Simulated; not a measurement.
# SrCo2As2 (I4/mmm): probes of nuclei, edges and cores, part 2 of 2

Aim: for SrCo2As2 (I4/mmm) in the cell below, make these runs: field gradients and densities at the nuclei; the cell as listed in the source, atoms relaxed.

DFT r²SCAN, scalar-relativistic, plane waves, PAW. Earlier steps stand in the parts before.

### Step 3. The cell as listed in the source

The input, input.yaml:

```yaml
crystal:
  lattice:
    - [-1.9907572976, 1.9907572976, 5.7243631815]
    - [1.9907572976, -1.9907572976, 5.7243631815]
    - [1.9907572976, 1.9907572976, -5.7243631815]
  atoms:
    - { symbol: Sr, position: [0.0, 0.0, 0.0] }
    - { symbol: Co, position: [0.75, 0.25, 0.5], spin: 0.8 }
    - { symbol: Co, position: [0.25, 0.75, 0.5], spin: 0.8 }
    - { symbol: As, position: [0.3519589328, 0.3519589328, 0.0] }
    - { symbol: As, position: [0.6480410672, 0.6480410672, 0.0] }
basis:
  ecutwfc: 500
  ecutrho_ratio: 4
kpoints:
  mp_grid: { grid: [14, 14, 14] }
hamiltonian:
  xc: r2scan
scf:
  occupations: { method: gaussian, width: 0.05 }
output:
  forces: true
  stress: true
  eigenvalues: true
  populations: true
  efg:
    contact_densities: true
    quadrupole_moments_barn: { Co: 0.42, As: 0.311, Sr: 0.305 }
magnetization:
  spin_polarized: true
relax:
  f_tol: 0.01
  max_steps: 40
```

On the command line:

```sh
> dft run input.yaml --threads 2 --pin off --max-ram 5120MiB --backend cpu --events-out ev --progress --plain --runs-dir out
```

The log of the run:

```text
Warning: output.stress: scf.convergence.dr2_threshold = 1e-7 eV (the SCF's general default) is looser than the 5e-10 eV advised for a printed stress (1e-10 eV for each atom of the cell: 5). What an SCF threshold leaves in a stress goes as its square root, and in the free energy as the threshold itself, and one threshold admits the most on a small cell: of the crystals measured, under no hybrid functional and no lock of the moments, on runs that ended without the residual-converged pass, on stresses that held no estimate of that error, the worst erred by over 100 MPa in a component at 1e-7 eV an atom and by under 5 at 1e-10. Every solve of this run answers to scf.convergence.dr2_threshold, and the tensor of one is reported: a single SCF on the reported geometry and on this run's grids (its basis.xc_grid and basis.ecutrho_ratio typed), with scf.convergence.dr2_threshold at 5e-10 eV or tighter, prints it and tightens no other solve. Else set scf.convergence.dr2_threshold to 5e-10 eV or tighter. The threshold is an SCF's pass mark: one that does not reach it within its budget of iterations ends unconverged, or closes short of it on a stop that the run arms, and scf.convergence.dr2_threshold's page says what that costs each kind of run
Warning: RAYON_NUM_THREADS=2 ignored (pool sized by the plan → 2); use --threads N
basis.fft_grid_basis auto: the FFT boxes are laid along the combinations [[1, 0, 1], [0, 1, 1], [0, 0, 1]] of the cell's own vectors, 3.982, 3.982 and 6.379 Å long. The dense box has 30×30×48 points. Along the cell's own vectors, as sized, it would have 48×48×48, 2.56 times as many. Of the 16 symmetry operations that the crystal satisfies within crystal.symmetry.tolerance (time reversal apart; of a slab, those that keep its plane) the dense box along the cell's own vectors carries 16, and the one as laid loses 12 of those. basis.fft_grid_basis: typed keeps the cell's own vectors: state it where this run's energies or levels are differenced outside the engine with another run's, or held beside a run that keeps those vectors.
Sr: output.efg is read without spin–orbit coupling, which moves field gradients at and beside such atoms by some per cent and up to a factor of two; PAW files take it under magnetization.noncollinear and magnetization.spin_orbit
Engine: dft, x86_64-unknown-linux-gnu
Pseudopotentials: kind: paw
Pseudopotential: Sr, paw, valence charge 10, recommended cutoff 500 eV (meta_gga), Sr.paw
Pseudopotential: Co, paw, valence charge 17, recommended cutoff 500 eV (meta_gga), Co.paw
Pseudopotential: As, paw, valence charge 15, recommended cutoff 500 eV (meta_gga), As.paw
Functional definition: r2SCAN
  parameter k0 = 0.174
  parameter k1 = 0.065
  parameter a1 = 4.9479
  exchange = r2scan_x(k0 = k0, k1 = k1, a1 = a1)
  correlation = r2scan_c
Crystal: 5 atoms, lattice volume = 90.745 Å³
Basis set: ecut = 500 eV, 2357 PW (Γ), FFT grids on a1+a3, a2+a3, a3, exchange–correlation on 120×120×192 points (64 copies of the dense FFT grid, shifted against one another)
Bands: 46, of which v1, the nominal top of the filled ones, is band 37 counted from 1 (36 counted from 0)
Symmetry: 16 space group operations
Space group: I4/mmm (ITA 139), of the structure as read, at distance tolerance 4.5e-5 Å
Magnetic group: BNS 139.531 (UNI 1191), of the structure as read, at distance tolerance 4.5e-5 Å
k-points: 244 of 2744
Non-local potential: Sr, projectors of the file, l = 0: 3, l = 1: 2, l = 2: 2
Non-local potential: Co, projectors of the file, l = 0: 3, l = 1: 2, l = 2: 3, l = 3: 1
Non-local potential: As, projectors of the file, l = 0: 2, l = 1: 2, l = 2: 3, l = 3: 1
PAW form: soft (Blöchl's): semilocal exchange-correlation on the pseudo side does not see the compensation charge
PAW frozen core: Sr, regenerated for the run's functional (the file was generated under x = pbe(κ = 0.804, μ = 0.2195149727645171), c = pbe(β = 0.06672455060314922))
PAW frozen core: Co, regenerated for the run's functional (the file was generated under x = pbe(κ = 0.804, μ = 0.2195149727645171), c = pbe(β = 0.06672455060314922))
PAW frozen core: As, regenerated for the run's functional (the file was generated under x = pbe(κ = 0.804, μ = 0.2195149727645171), c = pbe(β = 0.06672455060314922))
PAW one-centre angular grid: Sr, 302 points (default); XC on 160 Gauss nodes
PAW one-centre angular grid: Co, 590 points (default); XC on 160 Gauss nodes
PAW one-centre angular grid: As, 590 points (default); XC on 160 Gauss nodes
Initial density: superposition of atomic densities (chi_scale 0.1, normalization cell, long waves kept (reshape's long-wave potential 0.01 eV rms))
Starting moments: Σ|m| = 1.6 μB on 2 of 5 sites
Initial wavefunctions: pseudopotential atomic-orbital guess
Functional: x = r2scan, c = r2scan; τ floored in thin density (d = 2e-4 eV/Å³)
SCF iter   1: F=—  HF=-23549.363145 eV  |F-HF|=—  |Δ(HF+E_count)|=         —  Δρ=6.04e-2 (↑4.55e-2 ↓6.04e-2)  dr2=8.10e0  dr2_τ=5.21e-2  dr2_m=6.38e-2  M=1.581 μB ∫|m|=1.776 μB  β_m=1.00  ethr=3.10e-3  ⟨swp⟩=7.4  Hψ=97375  notcnv=0  defer=54
Mixer restart at iter 1: flushing history
preconditioner: auto → Kerker (q_TF=auto, 2.637 Å⁻¹)  [metal: Δε(μ)=0.003 eV  Ē_g=9.702 eV  σ=0.050 eV  W_gap=0.03  n_scr=32 (ndim 8)  ℏωp=23.4 eV  f_vac=0.000  D(μ)=6.29/eV (n_scr^D=62)]
spin=Collinear: Kerker preconditioning applied to the charge; magnetization (m = ρ↑ − ρ↓) channel mixes plain (no charge-response kernel on spin).
SCF iter   2: F=—  HF=-23547.181727 eV  |F-HF|=—  |Δ(HF+E_count)|=    2.18e0  Δρ=1.37e-2 (↑1.35e-2 ↓1.37e-2)  dr2=5.49e-1  dr2_τ=3.00e-2  dr2_m=2.69e-2  M=1.643 μB ∫|m|=1.883 μB  β_m=1.00  ethr=3.10e-3  ⟨swp⟩=2.8  Hψ=36529  notcnv=0  defer=1631  κ⁻¹=1.0e0(r=1)
SCF iter   3: F=—  HF=-23548.256658 eV  |F-HF|=—  |Δ(HF+E_count)|=    1.07e0  Δρ=1.29e-2 (↑1.21e-2 ↓1.29e-2)  dr2=4.50e-1  dr2_τ=3.22e-3  dr2_m=1.48e-3  M=1.625 μB ∫|m|=1.879 μB  β_m=1.00  ethr=7.42e-4  ⟨swp⟩=2.1  Hψ=32437  notcnv=0  defer=1727  κ⁻¹=1.4e-2(r=2)
SCF iter   4: F=—  HF=-23549.458665 eV  |F-HF|=—  |Δ(HF+E_count)|=    1.20e0  Δρ=1.05e-2 (↑1.00e-2 ↓1.05e-2)  dr2=3.94e-1  dr2_τ=7.63e-4  dr2_m=5.44e-4  M=1.579 μB ∫|m|=1.842 μB  β_m=1.00  ethr=6.08e-4  ⟨swp⟩=2.4  Hψ=31294  notcnv=0  defer=1727  κ⁻¹=4.5e-3(r=3)
SCF iter   5: F=—  HF=-23550.217238 eV  |F-HF|=—  |Δ(HF+E_count)|=   7.59e-1  Δρ=6.99e-3 (↑6.85e-3 ↓6.99e-3)  dr2=2.86e-1  dr2_τ=6.04e-4  dr2_m=3.10e-4  M=1.523 μB ∫|m|=1.792 μB  β_m=1.00  ethr=5.33e-4  ⟨swp⟩=2.7  Hψ=34495  notcnv=0  defer=1786  κ⁻¹=1.8e-4(r=4)
SCF iter   6: F=—  HF=-23550.460243 eV  |F-HF|=—  |Δ(HF+E_count)|=         —  Δρ=6.31e-3 (↑6.31e-3 ↓4.95e-3)  dr2=7.54e-2  dr2_τ=1.81e-4  dr2_m=8.17e-4  M=1.413 μB ∫|m|=1.673 μB  β_m=1.00  ethr=3.86e-4  ⟨swp⟩=3.0  Hψ=34840  notcnv=0  defer=1791
Mixer restart at iter 6: flushing history
SCF iter   7: F=—  HF=-23550.452604 eV  |F-HF|=—  |Δ(HF+E_count)|=   7.64e-3  Δρ=5.34e-3 (↑5.34e-3 ↓5.14e-3)  dr2=6.90e-2  dr2_τ=7.79e-4  dr2_m=2.68e-5  M=1.410 μB ∫|m|=1.675 μB  β_m=1.00  ethr=1.02e-4  ⟨swp⟩=1.7  Hψ=27077  notcnv=0  defer=1760  κ⁻¹=1.0e0(r=1)
SCF iter   8: F=—  HF=-23550.431981 eV  |F-HF|=—  |Δ(HF+E_count)|=   2.06e-2  Δρ=1.44e-3 (↑1.34e-3 ↓1.44e-3)  dr2=7.09e-3  dr2_τ=2.04e-4  dr2_m=1.28e-5  M=1.407 μB ∫|m|=1.674 μB  β_m=1.00  ethr=9.33e-5  ⟨swp⟩=2.0  Hψ=24933  notcnv=0  defer=1814  κ⁻¹=4.1e-2(r=2)
[... 8 lines left out ...]
SCF 1 converged in 16 iterations: F = -23550.430486 eV  dr2 = 3.62e-7
relax step   1: F+E_penalty+E_count = -23550.43048557 eV  Δ(F+E_penalty+E_count) = +0.000e0 eV  max|allowed force component| = 3.465e-2 eV/Å  Δτ_max = 0.0000 Å  (16 SCF iters, dr2 threshold 2.50e-6 eV, accepted)
Initial density: handed on by an earlier stage of this run
Starting moments: Σ|m| = 1.6 μB on 2 of 5 sites; this step starts from the density that it was given
Initial wavefunctions: those handed on with the density
[... 2 lines left out ...]
preconditioner: auto → Kerker (q_TF=auto, 2.129 Å⁻¹)  [metal: Δε(μ)=0.002 eV  Ē_g=9.893 eV  σ=0.050 eV  W_gap=0.02  n_scr=10 (ndim 8)  ℏωp=23.4 eV  f_vac=0.006  D(μ)=2.15/eV (n_scr^D=10)]
spin=Collinear: Kerker preconditioning applied to the charge; magnetization (m = ρ↑ − ρ↓) channel mixes plain (no charge-response kernel on spin).
[... 1 line left out ...]
SCF iter   3: F=—  HF=-23550.430563 eV  |F-HF|=—  |Δ(HF+E_count)|=   2.31e-6  Δρ=2.51e-5 (↑2.51e-5 ↓2.50e-5)  dr2=8.56e-7  dr2_τ=2.45e-8  dr2_m=1.91e-9  M=1.394 μB ∫|m|=1.654 μB  β_m=1.00  ethr=2.99e-9  ⟨swp⟩=2.1  Hψ=27095  notcnv=0  defer=1536  κ⁻¹=3.2e-2(r=2)
SCF iter   4: F=—  HF=-23550.430566 eV  |F-HF|=—  |Δ(HF+E_count)|=   3.00e-6  Δρ=1.62e-5 (↑1.49e-5 ↓1.62e-5)  dr2=5.78e-7  dr2_τ=5.70e-9  dr2_m=1.20e-9  M=1.394 μB ∫|m|=1.654 μB  β_m=1.00  ethr=1.16e-9  ⟨swp⟩=2.0  Hψ=30739  notcnv=0  defer=1539  κ⁻¹=4.9e-3(r=3)
SCF iter   5: F=—  HF=-23550.430567 eV  |F-HF|=—  |Δ(HF+E_count)|=   1.38e-6  Δρ=1.37e-5 (↑1.26e-5 ↓1.37e-5)  dr2=6.19e-7  dr2_τ=3.30e-9  dr2_m=5.33e-10  M=1.394 μB ∫|m|=1.654 μB  β_m=1.00  ethr=7.81e-10  ⟨swp⟩=1.7  Hψ=24154  notcnv=0  defer=1539  κ⁻¹=5.4e-5(r=4)
SCF iter   6: F=—  HF=-23550.430571 eV  |F-HF|=—  |Δ(HF+E_count)|=   3.31e-6  Δρ=9.57e-6 (↑9.57e-6 ↓8.98e-6)  dr2=3.19e-7  dr2_τ=2.08e-9  dr2_m=6.39e-10  M=1.394 μB ∫|m|=1.654 μB  β_m=1.00  ethr=7.81e-10  ⟨swp⟩=2.0  Hψ=39089  notcnv=0  defer=1539  κ⁻¹=3.3e-5(r=5)
SCF iter   7: F=—  HF=-23550.430571 eV  |F-HF|=—  |Δ(HF+E_count)|=   3.98e-7  Δρ=9.45e-6 (↑9.45e-6 ↓8.40e-6)  dr2=1.59e-7  dr2_τ=1.67e-9  dr2_m=4.80e-10  M=1.394 μB ∫|m|=1.654 μB  β_m=1.00  ethr=4.31e-10  ⟨swp⟩=2.9  Hψ=43228  notcnv=0  defer=1539  κ⁻¹=1.5e-5(r=6)
SCF iter   8: F=—  HF=-23550.430571 eV  |F-HF|=—  |Δ(HF+E_count)|=   3.66e-7  Δρ=2.12e-6 (↑2.08e-6 ↓2.12e-6)  dr2=1.54e-8  dr2_τ=2.63e-10  dr2_m=2.18e-10  M=1.394 μB ∫|m|=1.654 μB  β_m=1.00  ethr=2.15e-10  ⟨swp⟩=2.0  Hψ=40580  notcnv=0  defer=1539  κ⁻¹=4.3e-6(r=7)
SCF iter   9: F=-23550.430571 eV  HF=-23550.430571 eV  |F-HF|=1.75e-8  |Δ(HF+E_count)|=   1.08e-8  Δρ=2.86e-6 (↑2.44e-6 ↓2.86e-6)  dr2=2.28e-8  dr2_τ=9.48e-11  dr2_m=6.45e-11  M=1.394 μB ∫|m|=1.654 μB  ethr=2.09e-11  ⟨swp⟩=5.9  Hψ=82572  notcnv=0
SCF 2 converged in 9 iterations: F = -23550.430571 eV  dr2 = 2.28e-8
relax step   2: F+E_penalty+E_count = -23550.43057128 eV  Δ(F+E_penalty+E_count) = -8.571e-5 eV  max|allowed force component| = 8.834e-3 eV/Å  Δτ_max = 0.0020 Å  (9 SCF iters, accepted)
iter 1 solved again at ethr=6.15e-12 eV; its pass at ethr=3.10e-3 eV (dr2=4.55e-9 eV) is discarded
SCF iter   1: F=—  HF=-23550.430571 eV  |F-HF|=—  |Δ(HF+E_count)|=         —  Δρ=1.26e-6 (↑1.26e-6 ↓1.20e-6)  dr2=3.84e-9  dr2_τ=4.90e-11  dr2_m=1.91e-11  M=1.394 μB ∫|m|=1.654 μB  β_m=1.00  ethr=6.15e-12  ⟨swp⟩=2.0  Hψ=71182  notcnv=0
spin=Collinear: Kerker preconditioning applied to the charge; magnetization (m = ρ↑ − ρ↓) channel mixes plain (no charge-response kernel on spin).
SCF iter   2: F=-23550.430571 eV  HF=-23550.430571 eV  |F-HF|=1.18e-8  |Δ(HF+E_count)|=  1.96e-10  Δρ=2.28e-6 (↑1.98e-6 ↓2.28e-6)  dr2=1.51e-8  dr2_τ=5.45e-11  dr2_m=2.46e-11  M=1.394 μB ∫|m|=1.654 μB  ethr=5.18e-12  ⟨swp⟩=1.1  Hψ=52960  notcnv=0
SCF 3 converged in 2 iterations: F = -23550.430571 eV  dr2 = 1.51e-8
SCF converged after 2 iterations
Stability not checked: this state was not tested for a lower state beside it, because the mixer in use, unlike msr1, does not test its closes by its own steps (another_mixer; see scf.mixing.algorithm and scf.lower_state_search)
Magnetization: 1.3938 μB (37.6969 up, 36.3031 down)
Absolute magnetization: 1.6544 μB (∫|ρ↑−ρ↓|, with the PAW one-centre terms)
Spin contamination: 0.0707 ħ² per cell (⟨S²⟩ above its minimum at these occupations)
Per-site moments (μB) at R_I (Å): [(0.00445698694643943, 1.3559599273531129), (0.7260242552823357, 0.9515362341197383), (0.7260242552823355, 0.9515362341197383), (0.0015468603447871306, 0.9515362341197383), (0.001546860344786973, 0.9515362341197383)]
Free energy (F): -23550.430571 eV
Harris-Foulkes:  -23550.430571 eV  (|F-HF|=1.18e-8)
Internal energy: -23550.427882 eV  (E = F + TS)
E sigma→0 (E₀):  -23550.429227 eV
Entropy (-TS):   -0.002689 eV (-0.538 meV/atom)
Fermi energy:    12.935227 eV
--- Per-component energies (eV) ---
  E_band       = -1186.764763
  E_kinetic    = 1367.861102
  E_local      = -13055.726890  (includes V_loc(G=0)·N_el)
  E_nonlocal   = -212.996702
  E_hartree    = 6054.942692
  E_xc         = -628.711467
  E_vxc        = -808.568817  (∫ρ·V_xc dr)
  E_paw        = -9468.993359  (= ΣΔE_a)
  E_vpaw       = -635.039625  (= ΣTr[D̂ρ^β])
  E_aug_tail   = 0.000064  (compensation charges beyond the density's cutoff)
  E_vtau       = 47.808634  (kinetic-family band-sum trace: ∫τ·v_τ [+ j·A + Jᵃ·Aᵃ] dr)
  E_ewald      = -7603.152057
  E_core_change = -3.651264  (= ΣΔE_core)
  E_smearing   = -0.002689  (= −TS)
  E_closure    = 0.000000  (closes the sum)
  Σ components = -23550.430571   (vs F -23550.430571, Δ=0.00e0)
--- Forces (eV/Å), atoms counted from 1 ---
  atom   1  Sr     0.00000000     0.00000000     0.00000000
  atom   2  Co    -0.00000000    -0.00000000     0.00000000
  atom   3  Co     0.00000000     0.00000000     0.00000000
  atom   4  As     0.00000000     0.00000000    -0.00884024
  atom   5  As     0.00000000     0.00000000     0.00884024
  max |Σ_I F_I| component: 1.73e-18 eV/Å
--- Stress (GPa, compression-positive) ---
       -0.173968      -0.000000      -0.000000
       -0.000000      -0.173968       0.000000
       -0.000000      -0.000000      -0.245867
  P = ⅓ Tr σ = -0.1979 GPa (-1.979 kbar)
--- PAW observables at the nuclei: V_zz in 10²¹ V/m², potentials from the cell's mean, atoms counted from 1 ---
  atom   1  Sr V_zz =    -2.431520   η = 0.0000   by run symmetry: allowed   C_q = -17.9321 MHz
            electrostatic potential = -5512.138194 V   contact ρ = 400756.613792 e/Å³   contact ρ_s (e/Å³): all electrons +0.014095, valence +0.009411
  atom   2  Co V_zz =    -1.954265   η = 0.0000   by run symmetry: allowed   C_q = -19.8466 MHz
            electrostatic potential = -3388.063520 V   contact ρ = 114574.578497 e/Å³   contact ρ_s (e/Å³): all electrons +0.315659, valence +2.209660
  atom   3  Co V_zz =    -1.954265   η = 0.0000   by run symmetry: allowed   C_q = -19.8466 MHz
            electrostatic potential = -3388.063520 V   contact ρ = 114574.578497 e/Å³   contact ρ_s (e/Å³): all electrons +0.315659, valence +2.209660
  atom   4  As V_zz =    +4.165250   η = 0.0000   by run symmetry: allowed   C_q = +31.3225 MHz
            electrostatic potential = -4519.188656 V   contact ρ = 235286.130069 e/Å³   contact ρ_s (e/Å³): all electrons +0.922609, valence +0.817550
  atom   5  As V_zz =    +4.165250   η = 0.0000   by run symmetry: allowed   C_q = +31.3225 MHz
            electrostatic potential = -4519.188656 V   contact ρ = 235286.130069 e/Å³   contact ρ_s (e/Å³): all electrons +0.922609, valence +0.817550
--- Band table (eV; the first three rows and the last of 488) ---
  k-point 0 ↑: bands = ["-85.8653", "-85.8581", "-47.8918", "-47.8918", "-47.8476", "-47.8476", "-47.4548", "-47.4452", "-23.9706", "-23.4726", "-23.4726", "-23.4719", "-23.4719", "-23.4676", "-23.4635", "-23.4556", "-23.4532", "-23.4378", "-23.4348", "-5.3995", "-5.3509", "-5.3509", "-0.5489", "1.6491", "7.0144", "8.8930", "8.9601", "8.9601", "9.3595", "9.5102", "9.5102", "11.1820", "11.4283", "11.6667", "11.7188", "11.9799", "11.9799", "13.9460", "14.8787", "14.8787", "16.1818", "16.3751", "17.0277", "17.6332", "18.2584", "18.2668"]
  k-point 1 ↑: bands = ["-85.8651", "-85.8583", "-47.8921", "-47.8894", "-47.8501", "-47.8474", "-47.4545", "-47.4454", "-23.9694", "-23.4728", "-23.4726", "-23.4720", "-23.4719", "-23.4676", "-23.4635", "-23.4554", "-23.4532", "-23.4377", "-23.4349", "-5.3939", "-5.3684", "-5.3611", "-0.4666", "1.6366", "7.0993", "8.7942", "8.9328", "8.9749", "9.2955", "9.4380", "9.5308", "11.1715", "11.4335", "11.5492", "11.6689", "11.9108", "12.0697", "13.6796", "14.4107", "15.2825", "16.1971", "16.6305", "17.4072", "17.7091", "18.2790", "18.4326"]
  k-point 2 ↑: bands = ["-85.8646", "-85.8587", "-47.8929", "-47.8827", "-47.8570", "-47.8468", "-47.4538", "-47.4461", "-23.9660", "-23.4732", "-23.4724", "-23.4723", "-23.4721", "-23.4676", "-23.4633", "-23.4548", "-23.4530", "-23.4375", "-23.4351", "-5.4128", "-5.3898", "-5.3786", "-0.2360", "1.6068", "7.3013", "8.4662", "8.7662", "9.0172", "9.0497", "9.5707", "9.5786", "11.1044", "11.4185", "11.4232", "11.5423", "11.7321", "12.1610", "13.2883", "13.7768", "15.8507", "16.0424", "17.0156", "17.6874", "18.3589", "18.4212", "18.7535"]
  k-point 243 ↓: bands = ["-84.7245", "-84.7168", "-46.6492", "-46.6492", "-46.6012", "-46.6012", "-46.5801", "-46.5697", "-23.9672", "-23.4734", "-23.4734", "-23.4696", "-23.4696", "-23.4689", "-23.4628", "-23.4525", "-23.4498", "-23.4382", "-23.4353", "-5.4405", "-5.3435", "-5.3435", "-0.0857", "0.9533", "7.7266", "9.1817", "9.2151", "9.2151", "9.5666", "9.5666", "10.9427", "11.7647", "12.1064", "12.6375", "12.6375", "12.9071", "13.4748", "13.8359", "14.7368", "15.5016", "15.5016", "16.0310", "18.2517", "18.3440", "18.7918", "18.8050"]
--- Relaxed structure (2 steps of the walk, 2 accepted, 0 SCFs on fresh bases) ---
  F+E_penalty+E_count = -23550.43057128 eV   max|allowed force component| = 8.834e-3 eV/Å
  atoms:
    - { symbol: Sr, position: [7.576054405418786e-21, 7.57605440541879e-21, 3.665674835753399e-36] }
    - { symbol: Co, position: [0.7500000000000001, 0.25, 0.5000000000000001] }
    - { symbol: Co, position: [0.25, 0.7500000000000001, 0.5000000000000001] }
    - { symbol: As, position: [0.3517871577211277, 0.3517871577211277, 6.424378578124515e-37] }
    - { symbol: As, position: [0.6482128422788723, 0.6482128422788723, 6.424378578124515e-37] }
--- Löwdin populations: 5 sites ---
  site symbol       q [e]    m [muB]
     0     Sr      8.3911    -0.0023
     1     Co     16.6179     0.7054
     2     Co     16.6179     0.7054
     3     As     15.7744     0.0291
     4     As     15.7744     0.0291
  spilling = 0.011139 (of n_electrons = 74.000000)
```

Wall time 3.2 min (2 threads of Intel Xeon 6975P-C (Granite Rapids), shared host); peak memory 2.8 GiB.

The steps of the relaxation:

```
step  energy from step 1 (meV/atom)  largest force component (eV/Å)
   1                            0.0                           0.035
   2                            0.0                           0.009
```

Step 1 is the start. The run keeps the 16 symmetry operations that it found, so it can't reach a distortion that breaks them.

Result: volume 18.149 Å³/atom, pressure -0.20 GPa, no gap, moments in the atoms' spheres Co 0.73 μB.

```
site  Vzz (10²¹ V/m²)     η  isotope  CQ (MHz)
 Sr1           -2.432  0.00     87Sr    -17.93
 Co2           -1.954  0.00     59Co    -19.85
 Co3           -1.954  0.00     59Co    -19.85
 As4            4.165  0.00     75As     31.32
 As5            4.165  0.00     75As     31.32
```

### Step 4. Outcome

What follows sums up all 2 parts.

| quantity | value |
| --- | --- |
| largest field gradient | 4.26 × 10²¹ V/m² at As4 |
| largest field gradient (listed cell) | 4.17 × 10²¹ V/m² at As4 |
| pressure at the listed cell | -0.2 GPa |

**Reading.** The listed cell is at this level's equilibrium volume within 0.3 GPa.
